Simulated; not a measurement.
# Mo2C: a trial structure relaxed, part 2 of 4

Aim: relax a trial structure of Mo2C and see where it ends.

DFT PBE, scalar-relativistic, plane waves, PAW. Earlier steps stand in the parts before.

## Step 3: Rough relaxation on the coarse mesh

File input.yaml:

```yaml
crystal:
  lattice:
    - [4.73500013, 0.0, 0.0]
    - [0.0, 6.0250001, 0.0]
    - [0.0, 0.0, 5.21000004]
  atoms:
    - { symbol: Mo, position: [0.245, 0.125, 0.083] }
    - { symbol: Mo, position: [0.255, 0.375, 0.583] }
    - { symbol: Mo, position: [0.745, 0.375, 0.917] }
    - { symbol: Mo, position: [0.755, 0.125, 0.417] }
    - { symbol: Mo, position: [0.755, 0.875, 0.917] }
    - { symbol: Mo, position: [0.745, 0.625, 0.417] }
    - { symbol: Mo, position: [0.255, 0.625, 0.083] }
    - { symbol: Mo, position: [0.245, 0.875, 0.583] }
    - { symbol: C, position: [0.0, 0.375, 0.25] }
    - { symbol: C, position: [0.5, 0.125, 0.75] }
    - { symbol: C, position: [0.0, 0.625, 0.75] }
    - { symbol: C, position: [0.5, 0.875, 0.25] }
basis:
  ecutwfc: 420
kpoints:
  mp_grid: { grid: [4, 4, 4] }
hamiltonian:
  xc: pbe
scf:
  occupations: { method: gaussian, width: 0.1 }
  lower_state_search: "off"
output:
  forces: true
  stress: true
  eigenvalues: true
relax:
  adjacent_minimum: "off"
  f_tol: 0.04
  max_steps: 70
  cell: { stress_tol: 0.4 }
```

Started as:

```sh
$ dft run input.yaml --threads 1 --pin off --max-ram 2560MiB --backend cpu --events-out ev --progress --plain --runs-dir out
```

Output:

```text
Warning: RAYON_NUM_THREADS=1 ignored (pool sized by the plan → 1); use --threads N
Engine: dft, x86_64-unknown-linux-gnu
Pseudopotentials: kind: paw
Pseudopotential: Mo, paw, valence charge 14, recommended cutoff 420 eV (normal), Mo.paw
Pseudopotential: C, paw, valence charge 4, recommended cutoff 420 eV (normal), C.paw
Functional definition: PBE
  parameter kappa = 0.804
  parameter beta = 0.06672455060314922
  exchange = pbe_x(kappa = kappa, mu = beta*pi^2/3)
  correlation = pbe_c(beta = beta)
Crystal: 12 atoms, lattice volume = 148.633 Å³
Basis set: ecut = 420 eV, 2911 PW (Γ), exchange–correlation on 64×90×72 points (8 copies of the dense FFT grid, shifted against one another)
Bands: 77, of which v1, the nominal top of the filled ones, is band 64 counted from 1 (63 counted from 0)
Symmetry: 8 space group operations
Space group: Pbcn (ITA 60), of the structure as read, at distance tolerance 5.3e-5 Å
k-points: 27 of 64
Non-local potential: Mo, projectors of the file, l = 0: 3, l = 1: 2, l = 2: 2, l = 3: 1
Non-local potential: C, projectors of the file, l = 0: 2, l = 1: 2, l = 2: 1
PAW form: soft (Blöchl's): semilocal exchange-correlation on the pseudo side does not see the compensation charge
PAW one-centre angular grid: Mo, 590 points (default); XC on 64 Gauss nodes
PAW one-centre angular grid: C, 110 points (default); XC on 64 Gauss nodes
Initial density: superposition of atomic densities (neutral atoms: chi_scale 0, normalization atom), corrected by the library's trained network
Initial wavefunctions: pseudopotential atomic-orbital guess
Functional: x = pbe(κ = 0.804, μ = 0.2195149727645171), c = pbe(β = 0.06672455060314922)
SCF iter   1: F=—  HF=-40653.554219 eV  |F-HF|=—  |Δ(HF+E_count)|=         —  Δρ=5.16e-3  dr2=1.47e-2  ethr=1.77e-3  ⟨swp⟩=5.7  Hψ=7168  notcnv=0
preconditioner: auto → Kerker (q_TF=auto, 2.661 Å⁻¹)  [metal: Δε(μ)=0.005 eV  Ē_g=6.032 eV  σ=0.100 eV  W_gap=0.03  n_scr=44 (ndim 8)  ℏωp=24.4 eV  f_vac=0.000  D(μ)=8.00/eV (n_scr^D=80)]
SCF iter   2: F=—  HF=-40653.557282 eV  |F-HF|=—  |Δ(HF+E_count)|=   3.06e-3  Δρ=2.87e-3  dr2=4.43e-3  ethr=1.15e-5  ⟨swp⟩=2.5  Hψ=3614  notcnv=0
SCF iter   3: F=—  HF=-40653.558980 eV  |F-HF|=—  |Δ(HF+E_count)|=   1.70e-3  Δρ=3.39e-4  dr2=9.83e-5  ethr=3.46e-6  ⟨swp⟩=2.0  Hψ=2744  notcnv=0
SCF iter   4: F=—  HF=-40653.559198 eV  |F-HF|=—  |Δ(HF+E_count)|=   2.17e-4  Δρ=5.53e-5  dr2=3.23e-6  ethr=7.68e-8  ⟨swp⟩=2.0  Hψ=2714  notcnv=0
SCF iter   5: F=—  HF=-40653.559198 eV  |F-HF|=—  |Δ(HF+E_count)|=   3.39e-7  Δρ=1.34e-5  dr2=1.91e-7  ethr=2.53e-9  ⟨swp⟩=2.4  Hψ=2990  notcnv=0
SCF iter   6: F=-40653.559198 eV  HF=-40653.559198 eV  |F-HF|=1.50e-9  |Δ(HF+E_count)|=   1.80e-8  Δρ=2.05e-6  dr2=6.00e-9  ethr=7.81e-11  ⟨swp⟩=8.5  Hψ=7527  notcnv=0
SCF 1 converged in 6 iterations: F = -40653.559198 eV  dr2 = 6.00e-9
relax step   1: F+E_penalty+E_count = -40653.55919788 eV  Δ(F+E_penalty+E_count) = +0.000e0 eV  max|allowed force component| = 4.758e-1 eV/Å  Δτ_max = 0.0000 Å  P = +3.096 GPa  Ω = 148.633 Å³  (6 SCF iters, dr2 threshold 1.00e-7 eV, accepted)
Crystal: 12 atoms, lattice volume = 151.521 Å³
Basis set: ecut = 420 eV, 2949 PW (Γ), exchange–correlation on 64×90×72 points (8 copies of the dense FFT grid, shifted against one another)
Initial density: handed on by an earlier stage of this run
Initial wavefunctions: those handed on with the density
iter 1 solved again at ethr=2.74e-5 eV; its pass at ethr=3.10e-3 eV (dr2=3.50e-2 eV) is discarded
SCF iter   1: F=—  HF=-40653.601895 eV  |F-HF|=—  |Δ(HF+E_count)|=         —  Δρ=5.51e-3  dr2=3.56e-2  ethr=2.74e-5  ⟨swp⟩=1.0  Hψ=9331  notcnv=0
preconditioner: auto → Kerker (q_TF=auto, 2.653 Å⁻¹)  [metal: Δε(μ)=0.011 eV  Ē_g=5.922 eV  σ=0.100 eV  W_gap=0.06  n_scr=44 (ndim 8)  ℏωp=24.1 eV  f_vac=0.000  D(μ)=7.52/eV (n_scr^D=72)]
SCF iter   2: F=—  HF=-40653.596535 eV  |F-HF|=—  |Δ(HF+E_count)|=   5.36e-3  Δρ=2.89e-3  dr2=7.60e-3  ethr=2.74e-5  ⟨swp⟩=2.0  Hψ=2533  notcnv=0
SCF iter   3: F=—  HF=-40653.595603 eV  |F-HF|=—  |Δ(HF+E_count)|=   9.32e-4  Δρ=5.75e-4  dr2=2.85e-4  ethr=5.94e-6  ⟨swp⟩=2.0  Hψ=2665  notcnv=0
SCF iter   4: F=—  HF=-40653.595870 eV  |F-HF|=—  |Δ(HF+E_count)|=   2.67e-4  Δρ=6.88e-5  dr2=8.05e-6  ethr=2.22e-7  ⟨swp⟩=2.3  Hψ=2974  notcnv=0
iter 5 did not close the SCF: its close was put off for the readings that it lacked (scf_convergence_deferred on its scf_iter line)
SCF iter   5: F=-40653.595869 eV  HF=-40653.595869 eV  |F-HF|=2.81e-7  |Δ(HF+E_count)|=   7.96e-7  Δρ=1.58e-5  dr2=5.21e-7  ethr=6.29e-9  ⟨swp⟩=2.0  Hψ=2894  notcnv=0
SCF iter   6: F=-40653.595869 eV  HF=-40653.595869 eV  |F-HF|=1.36e-8  |Δ(HF+E_count)|=   1.20e-7  Δρ=3.52e-6  dr2=2.46e-8  ethr=4.07e-10  ⟨swp⟩=2.5  Hψ=7117  notcnv=0
SCF 2 converged in 6 iterations: F = -40653.595869 eV  dr2 = 2.46e-8
relax step   2: F+E_penalty+E_count = -40653.59586932 eV  Δ(F+E_penalty+E_count) = -3.667e-2 eV  max|allowed force component| = 2.168e-1 eV/Å  Δτ_max = 0.0292 Å  P = -2.207 GPa  Ω = 151.521 Å³  energy of the carried Pulay correction = -3.200e-3 eV  (6 SCF iters, dr2 threshold 1.20e-6 eV, accepted)
Crystal: 12 atoms, lattice volume = 150.487 Å³
Basis set: ecut = 420 eV, 2947 PW (Γ), exchange–correlation on 64×90×72 points (8 copies of the dense FFT grid, shifted against one another)
iter 1 solved again at ethr=4.65e-6 eV; its pass at ethr=3.10e-3 eV (dr2=5.96e-3 eV) is discarded
SCF iter   1: F=—  HF=-40653.628123 eV  |F-HF|=—  |Δ(HF+E_count)|=         —  Δρ=2.20e-3  dr2=6.00e-3  ethr=4.65e-6  ⟨swp⟩=2.0  Hψ=9800  notcnv=0
preconditioner: auto → Kerker (q_TF=auto, 2.656 Å⁻¹)  [metal: Δε(μ)=0.063 eV  Ē_g=5.981 eV  σ=0.100 eV  W_gap=0.32  n_scr=44 (ndim 8)  ℏωp=24.2 eV  f_vac=0.000  D(μ)=7.78/eV (n_scr^D=72)]
SCF iter   2: F=—  HF=-40653.627143 eV  |F-HF|=—  |Δ(HF+E_count)|=   9.80e-4  Δρ=1.22e-3  dr2=1.65e-3  ethr=4.65e-6  ⟨swp⟩=2.0  Hψ=2335  notcnv=0
SCF iter   3: F=—  HF=-40653.626797 eV  |F-HF|=—  |Δ(HF+E_count)|=   3.46e-4  Δρ=2.00e-4  dr2=4.73e-5  ethr=1.29e-6  ⟨swp⟩=2.0  Hψ=2841  notcnv=0
SCF iter   4: F=—  HF=-40653.627040 eV  |F-HF|=—  |Δ(HF+E_count)|=   2.43e-4  Δρ=3.54e-5  dr2=1.35e-6  ethr=3.70e-8  ⟨swp⟩=2.0  Hψ=2901  notcnv=0
iter 5 did not close the SCF: its close was put off for the readings that it lacked (scf_convergence_deferred on its scf_iter line)
SCF iter   5: F=-40653.627040 eV  HF=-40653.627040 eV  |F-HF|=1.93e-8  |Δ(HF+E_count)|=   4.65e-8  Δρ=6.34e-6  dr2=5.74e-8  ethr=1.06e-9  ⟨swp⟩=2.1  Hψ=3030  notcnv=0
SCF iter   6: F=-40653.627040 eV  HF=-40653.627040 eV  |F-HF|=7.20e-10  |Δ(HF+E_count)|=   6.60e-9  Δρ=1.21e-6  dr2=2.15e-9  ethr=4.48e-11  ⟨swp⟩=1.8  Hψ=5720  notcnv=0
SCF 3 converged in 6 iterations: F = -40653.627040 eV  dr2 = 2.15e-9
relax step   3: F+E_penalty+E_count = -40653.62703997 eV  Δ(F+E_penalty+E_count) = -3.117e-2 eV  max|allowed force component| = 1.905e-1 eV/Å  Δτ_max = 0.0125 Å  P = -0.450 GPa  Ω = 150.487 Å³  energy of the carried Pulay correction = -2.062e-3 eV  (6 SCF iters, dr2 threshold 1.20e-6 eV, accepted)
Crystal: 12 atoms, lattice volume = 150.255 Å³
iter 1 solved again at ethr=5.35e-6 eV; its pass at ethr=3.10e-3 eV (dr2=6.85e-3 eV) is discarded
SCF iter   1: F=—  HF=-40653.637839 eV  |F-HF|=—  |Δ(HF+E_count)|=         —  Δρ=2.32e-3  dr2=7.51e-3  ethr=5.35e-6  ⟨swp⟩=2.2  Hψ=8291  notcnv=0
preconditioner: auto → Kerker (q_TF=auto, 2.656 Å⁻¹)  [metal: Δε(μ)=0.066 eV  Ē_g=5.988 eV  σ=0.100 eV  W_gap=0.34  n_scr=44 (ndim 8)  ℏωp=24.2 eV  f_vac=0.000  D(μ)=7.73/eV (n_scr^D=72)]
SCF iter   2: F=—  HF=-40653.636265 eV  |F-HF|=—  |Δ(HF+E_count)|=   1.57e-3  Δρ=1.34e-3  dr2=2.60e-3  ethr=5.35e-6  ⟨swp⟩=1.4  Hψ=2111  notcnv=0
SCF iter   3: F=—  HF=-40653.635413 eV  |F-HF|=—  |Δ(HF+E_count)|=   8.52e-4  Δρ=1.40e-4  dr2=2.28e-5  ethr=2.03e-6  ⟨swp⟩=2.0  Hψ=2940  notcnv=0
SCF iter   4: F=—  HF=-40653.635637 eV  |F-HF|=—  |Δ(HF+E_count)|=   2.24e-4  Δρ=3.26e-5  dr2=8.44e-7  ethr=9.37e-10  ⟨swp⟩=4.4  Hψ=9748  notcnv=0
iter 5 did not close the SCF: its close was put off for the readings that it lacked (scf_convergence_deferred on its scf_iter line)
SCF iter   5: F=-40653.635637 eV  HF=-40653.635637 eV  |F-HF|=4.59e-9  |Δ(HF+E_count)|=   7.55e-8  Δρ=5.23e-6  dr2=2.76e-8  ethr=6.59e-10  ⟨swp⟩=2.0  Hψ=2544  notcnv=0
SCF iter   6: F=-40653.635637 eV  HF=-40653.635637 eV  |F-HF|=9.46e-11  |Δ(HF+E_count)|=   1.63e-9  Δρ=1.08e-6  dr2=1.06e-9  ethr=2.16e-11  ⟨swp⟩=1.0  Hψ=5138  notcnv=0
SCF 4 converged in 6 iterations: F = -40653.635637 eV  dr2 = 1.06e-9
relax step   4: F+E_penalty+E_count = -40653.63563721 eV  Δ(F+E_penalty+E_count) = -8.597e-3 eV  max|allowed force component| = 2.703e-2 eV/Å  Δτ_max = 0.0170 Å  P = -0.053 GPa  Ω = 150.255 Å³  energy of the carried Pulay correction = -1.806e-3 eV  (6 SCF iters, dr2 threshold 1.20e-6 eV, accepted)
Initial wavefunctions: pseudopotential atomic-orbital guess (no wavefunctions were taken with the density)
iter 1 solved again at ethr=1.91e-8 eV; its pass at ethr=3.10e-3 eV (dr2=2.45e-5 eV) is discarded
SCF iter   1: F=—  HF=-40653.637324 eV  |F-HF|=—  |Δ(HF+E_count)|=         —  Δρ=1.22e-4  dr2=9.20e-7  ethr=1.91e-8  ⟨swp⟩=4.0  Hψ=13478  notcnv=0
preconditioner: auto → Kerker (q_TF=auto, 2.656 Å⁻¹)  [metal: Δε(μ)=0.063 eV  Ē_g=5.988 eV  σ=0.100 eV  W_gap=0.32  n_scr=44 (ndim 8)  ℏωp=24.2 eV  f_vac=0.000  D(μ)=7.74/eV (n_scr^D=72)]
SCF iter   2: F=—  HF=-40653.637584 eV  |F-HF|=—  |Δ(HF+E_count)|=   2.60e-4  Δρ=6.22e-5  dr2=2.17e-7  ethr=7.18e-10  ⟨swp⟩=2.0  Hψ=2444  notcnv=0
iter 3 did not close the SCF: its close was put off for the readings that it lacked (scf_convergence_deferred on its scf_iter line)
SCF iter   3: F=-40653.637595 eV  HF=-40653.637595 eV  |F-HF|=1.86e-8  |Δ(HF+E_count)|=   1.04e-5  Δρ=3.13e-6  dr2=1.14e-9  ethr=1.70e-10  ⟨swp⟩=2.0  Hψ=2490  notcnv=0
iter 4 did not close the SCF: its close was put off for the readings that it lacked (scf_convergence_deferred on its scf_iter line)
SCF iter   4: F=-40653.637595 eV  HF=-40653.637595 eV  |F-HF|=1.89e-10  |Δ(HF+E_count)|=   1.88e-8  Δρ=4.28e-7  dr2=7.01e-11  ethr=1.00e-12  ⟨swp⟩=2.3  Hψ=3696  notcnv=0
iter 5 did not close the SCF: its close was put off for the readings that it lacked (scf_convergence_deferred on its scf_iter line)
SCF iter   5: F=-40653.637595 eV  HF=-40653.637595 eV  |F-HF|=1.46e-11  |Δ(HF+E_count)|=  2.11e-10  Δρ=4.25e-8  dr2=1.95e-12  ethr=1.00e-12  ⟨swp⟩=1.0  Hψ=2079  notcnv=0
iter 6 did not close the SCF: its close was put off for the readings that it lacked (scf_convergence_deferred on its scf_iter line)
SCF iter   6: F=-40653.637595 eV  HF=-40653.637595 eV  |F-HF|=7.28e-12  |Δ(HF+E_count)|=  7.28e-12  Δρ=1.49e-8  dr2=4.45e-13  ethr=1.00e-12  ⟨swp⟩=1.0  Hψ=2079  notcnv=0
SCF iter   7: F=-40653.637595 eV  HF=-40653.637595 eV  |F-HF|=0.00e0  |Δ(HF+E_count)|=    0.00e0  Δρ=9.97e-9  dr2=1.66e-13  ethr=1.00e-12  ⟨swp⟩=1.1  Hψ=4269  notcnv=0
SCF 5 converged in 7 iterations: F = -40653.637595 eV  dr2 = 1.66e-13
relax step   5: F+E_penalty+E_count = -40653.63759478 eV  Δ(F+E_penalty+E_count) = -1.958e-3 eV  max|allowed force component| = 2.704e-2 eV/Å  Δτ_max = 0.0000 Å  P = -0.041 GPa  Ω = 150.255 Å³  stress off target by 2.03e-1 GPa  SCF on the basis re-selected at this cell (its energy is not comparable with the rows above)  (7 SCF iters)
basis re-selected at this cell: Δ(F+E_penalty+E_count) = -1.958e-3 eV, ΔP = +0.012 GPa vs the last step (what re-selecting the basis moved, of the pressure what is left beyond the Pulay correction that the steps carried, after the strain that the cell walked since its last selection, with what the two solves' SCF thresholds leave and, on support functions, any second-order correction that the steps lacked; it is no measure of the basis error at this ecutwfc). This SCF's stress stands 2.03e-1 GPa from its target on what of the cell is left free (relax.cell.stress_tol is 4.00e-1 GPa) and its largest allowed force component is 2.70e-2 eV/Å (relax.f_tol is 4.00e-2 eV/Å): within both
SCF converged after 7 iterations
Free energy (F): -40653.637595 eV
Harris-Foulkes:  -40653.637595 eV  (|F-HF|=0.00e0)
Internal energy: -40653.598876 eV  (E = F + TS)
E sigma→0 (E₀):  -40653.618236 eV
Entropy (-TS):   -0.038719 eV (-3.227 meV/atom)
Fermi energy:    19.700110 eV
--- Per-component energies (eV) ---
  E_band       = -461.904382
  E_kinetic    = 3886.480490
  E_local      = -6898.152129  (includes V_loc(G=0)·N_el)
  E_nonlocal   = 1243.099641
  E_hartree    = 2277.412382
  E_xc         = -1663.828671
  E_vxc        = -2075.519434  (∫ρ·V_xc dr)
  E_paw        = -26003.233146  (= ΣΔE_a)
  E_vpaw       = -1172.637983  (= ΣTr[D̂ρ^β])
  E_aug_tail   = 0.000261  (compensation charges beyond the density's cutoff)
  E_ewald      = -13495.377704
  E_smearing   = -0.038719  (= −TS)
  E_closure    = 0.000000  (closes the sum)
  Σ components = -40653.637595   (vs F -40653.637595, Δ=0.00e0)
--- Forces (eV/Å), atoms counted from 1 ---
  atom   1  Mo     0.00178718     0.00660988    -0.00291025
  atom   2  Mo    -0.00178718    -0.00660988    -0.00291025
  atom   3  Mo     0.00178718    -0.00660988     0.00291025
  atom   4  Mo    -0.00178718     0.00660988     0.00291025
  atom   5  Mo    -0.00178718    -0.00660988     0.00291025
  atom   6  Mo     0.00178718     0.00660988     0.00291025
  atom   7  Mo    -0.00178718     0.00660988    -0.00291025
  atom   8  Mo     0.00178718    -0.00660988    -0.00291025
  atom   9  C      0.00000000    -0.02703868     0.00000000
  atom  10  C      0.00000000     0.02703868    -0.00000000
  atom  11  C      0.00000000     0.02703868     0.00000000
  atom  12  C      0.00000000    -0.02703868     0.00000000
  max |Σ_I F_I| component: 4.77e-18 eV/Å
--- Stress (GPa, compression-positive) ---
       -0.202710       0.000000       0.000000
        0.000000      -0.035711       0.000000
        0.000000       0.000000       0.114404
  P = ⅓ Tr σ = -0.0413 GPa (-0.413 kbar)
--- Band table (eV; the first three rows and the last of 27) ---
  k-point 0: bands = ["-41.7907", "-41.6733", "-41.6732", "-41.6665", "-41.6467", "-41.6259", "-41.6248", "-41.6182", "-16.4631", "-16.2704", "-16.1193", "-16.1146", "-16.0642", "-16.0325", "-16.0016", "-15.9349", "-15.9205", "-15.8670", "-15.8201", "-15.8093", "-15.7254", "-15.7240", "-15.7221", "-15.7128", "-15.7080", "-15.5592", "-15.5212", "-15.5205", "-15.4770", "-15.3928", "-15.3859", "-15.3354", "6.3640", "7.9187", "7.9770", "8.6827", "12.3863", "12.5220", "13.1750", "13.8413", "13.9989", "14.1986", "14.2357", "14.7886", "15.0660", "15.2392", "15.2952", "15.3246", "15.6976", "15.8719", "16.0926", "16.6551", "16.8784", "16.8963", "17.1000", "17.1351", "18.0715", "18.1984", "18.4072", "18.4076", "18.5749", "18.5903", "18.9187", "19.0634", "19.0929", "20.1858", "20.4965", "20.5682", "20.6167", "20.8271", "21.2649", "21.8055", "22.0150", "22.0244", "22.4161", "22.5731", "22.7592"]
  k-point 1: bands = ["-41.7755", "-41.6941", "-41.6721", "-41.6674", "-41.6407", "-41.6258", "-41.6251", "-41.6189", "-16.4350", "-16.2490", "-16.1867", "-16.0584", "-16.0496", "-16.0240", "-15.9920", "-15.9808", "-15.9777", "-15.9193", "-15.7945", "-15.7601", "-15.7557", "-15.7225", "-15.6991", "-15.6592", "-15.6353", "-15.6242", "-15.5657", "-15.5084", "-15.4617", "-15.4033", "-15.3940", "-15.3468", "6.6185", "7.7673", "8.0320", "8.5746", "12.5099", "12.8422", "12.8984", "13.0989", "13.6565", "14.2362", "14.9016", "14.9824", "15.0237", "15.2163", "15.3753", "15.4364", "15.5125", "15.6789", "15.8736", "16.3738", "16.6053", "17.1925", "17.2525", "17.5024", "17.5032", "17.8628", "18.1425", "18.4311", "18.6202", "18.8028", "18.9517", "19.4542", "19.9593", "20.2776", "20.7062", "20.7913", "21.0000", "21.0136", "21.1957", "21.3158", "21.7775", "21.7900", "21.9474", "22.2656", "22.6460"]
  k-point 2: bands = ["-41.7370", "-41.7370", "-41.6696", "-41.6696", "-41.6277", "-41.6277", "-41.6255", "-41.6255", "-16.3609", "-16.3609", "-16.0721", "-16.0721", "-16.0368", "-16.0368", "-16.0349", "-16.0349", "-15.8883", "-15.8883", "-15.8055", "-15.8055", "-15.7479", "-15.7479", "-15.7026", "-15.7026", "-15.5945", "-15.5945", "-15.5699", "-15.5699", "-15.4031", "-15.4031", "-15.3855", "-15.3855", "7.2144", "7.2144", "8.3061", "8.3061", "12.6855", "12.6855", "12.8532", "12.8532", "13.9120", "13.9120", "14.9990", "14.9990", "15.1087", "15.1087", "15.4500", "15.4500", "15.6478", "15.6478", "16.0186", "16.0186", "16.5421", "16.5421", "17.4126", "17.4126", "17.4555", "17.4555", "18.1622", "18.1622", "19.2097", "19.2097", "19.6911", "19.6911", "19.9802", "19.9802", "20.3282", "20.3282", "21.3498", "21.3498", "21.9572", "21.9572", "21.9979", "21.9979", "22.1133", "22.1133", "22.6780"]
  k-point 26: bands = ["-41.6668", "-41.6668", "-41.6668", "-41.6668", "-41.6634", "-41.6634", "-41.6634", "-41.6634", "-16.2463", "-16.2463", "-16.2463", "-16.2463", "-16.0144", "-16.0144", "-16.0144", "-16.0144", "-15.8104", "-15.8104", "-15.8104", "-15.8104", "-15.6735", "-15.6735", "-15.6735", "-15.6735", "-15.6185", "-15.6185", "-15.6185", "-15.6185", "-15.4423", "-15.4423", "-15.4423", "-15.4423", "7.7369", "7.7369", "7.7369", "7.7369", "13.3870", "13.3870", "13.3870", "13.3870", "14.2421", "14.2421", "14.2421", "14.2421", "15.1135", "15.1135", "15.1135", "15.1135", "16.5013", "16.5013", "16.5013", "16.5013", "16.8138", "16.8138", "16.8138", "16.8138", "18.0818", "18.0818", "18.0818", "18.0818", "18.8042", "18.8042", "18.8042", "18.8042", "19.0656", "19.0656", "19.0656", "19.0656", "21.3782", "21.3782", "21.3782", "21.3782", "21.6367", "21.6367", "21.6367", "21.6367", "21.8669"]
--- Relaxed structure (4 steps of the walk, 4 accepted, 1 SCFs on fresh bases) ---
  F+E_penalty+E_count = -40653.63759478 eV   max|allowed force component| = 2.704e-2 eV/Å   (the final SCF, on the basis selected at the relaxed cell)
  cell:  # Å, volume = 150.2553 Å³
    - [4.754317339260238, 0.0, 0.0]
    - [0.0, 6.056120308901622, 0.0]
    - [0.0, 0.0, 5.218517905462488]
  atoms:
    - { symbol: Mo, position: [0.24734314020798528, 0.12348233208022022, 0.0796576800112044] }
    - { symbol: Mo, position: [0.25265685979201474, 0.37651766791977986, 0.5796576800112043] }
    - { symbol: Mo, position: [0.7473431402079852, 0.37651766791977986, 0.9203423199887956] }
    - { symbol: Mo, position: [0.7526568597920148, 0.12348233208022022, 0.4203423199887956] }
    - { symbol: Mo, position: [0.7526568597920148, 0.8765176679197799, 0.9203423199887956] }
    - { symbol: Mo, position: [0.7473431402079852, 0.6234823320802202, 0.4203423199887956] }
    - { symbol: Mo, position: [0.25265685979201474, 0.6234823320802202, 0.0796576800112044] }
    - { symbol: Mo, position: [0.24734314020798528, 0.8765176679197799, 0.5796576800112043] }
    - { symbol: C, position: [1.8318093224390335e-19, 0.3776218290853687, 0.25] }
    - { symbol: C, position: [0.5, 0.1223781709146314, 0.7499999999999999] }
    - { symbol: C, position: [1.8318093224390335e-19, 0.6223781709146314, 0.7499999999999999] }
    - { symbol: C, position: [0.5, 0.8776218290853688, 0.25] }
```

Run time: 92 s. Hardware: 1 thread of Intel Xeon Platinum 8259CL at 2.50GHz (Skylake/Cascade Lake), shared host; peak memory 0.6 GiB.

Relaxation path:

| step | E - E(step 1) (eV/cell) | largest force component (eV/Å) | pressure (GPa) | volume (Å³) |
| --- | --- | --- | --- | --- |
| 1 | 0.0000 | 0.4758 | 3.10 | 148.63 |
| 2 | -0.0367 | 0.2168 | -2.21 | 151.52 |
| 3 | -0.0678 | 0.1905 | -0.45 | 150.49 |
| 4 | -0.0764 | 0.0270 | -0.05 | 150.26 |
| 5 | -0.0784 | 0.0270 | -0.04 | 150.26 |

Step 1 is the start. Step 5 repeats the geometry before it on a plane-wave basis chosen anew for that cell, so its energy need not be comparable with the rows above.

|  | before | after | change |
| --- | --- | --- | --- |
| a (Å) | 4.735 | 4.754 | +0.4 % |
| b (Å) | 6.025 | 6.056 | +0.5 % |
| c (Å) | 5.210 | 5.219 | +0.2 % |
| volume (Å³/atom) | 12.39 | 12.52 | +1.1 % |
| shortest distance (Å) | 2.091 | 2.098 | +0.4 % |
| space group (0.01 Å) | Pbcn | Pbcn | same |

Forces and stress were held to the start's 8 operations: a distortion of lower symmetry was not tested.

(Continued in part 3 of 4.)
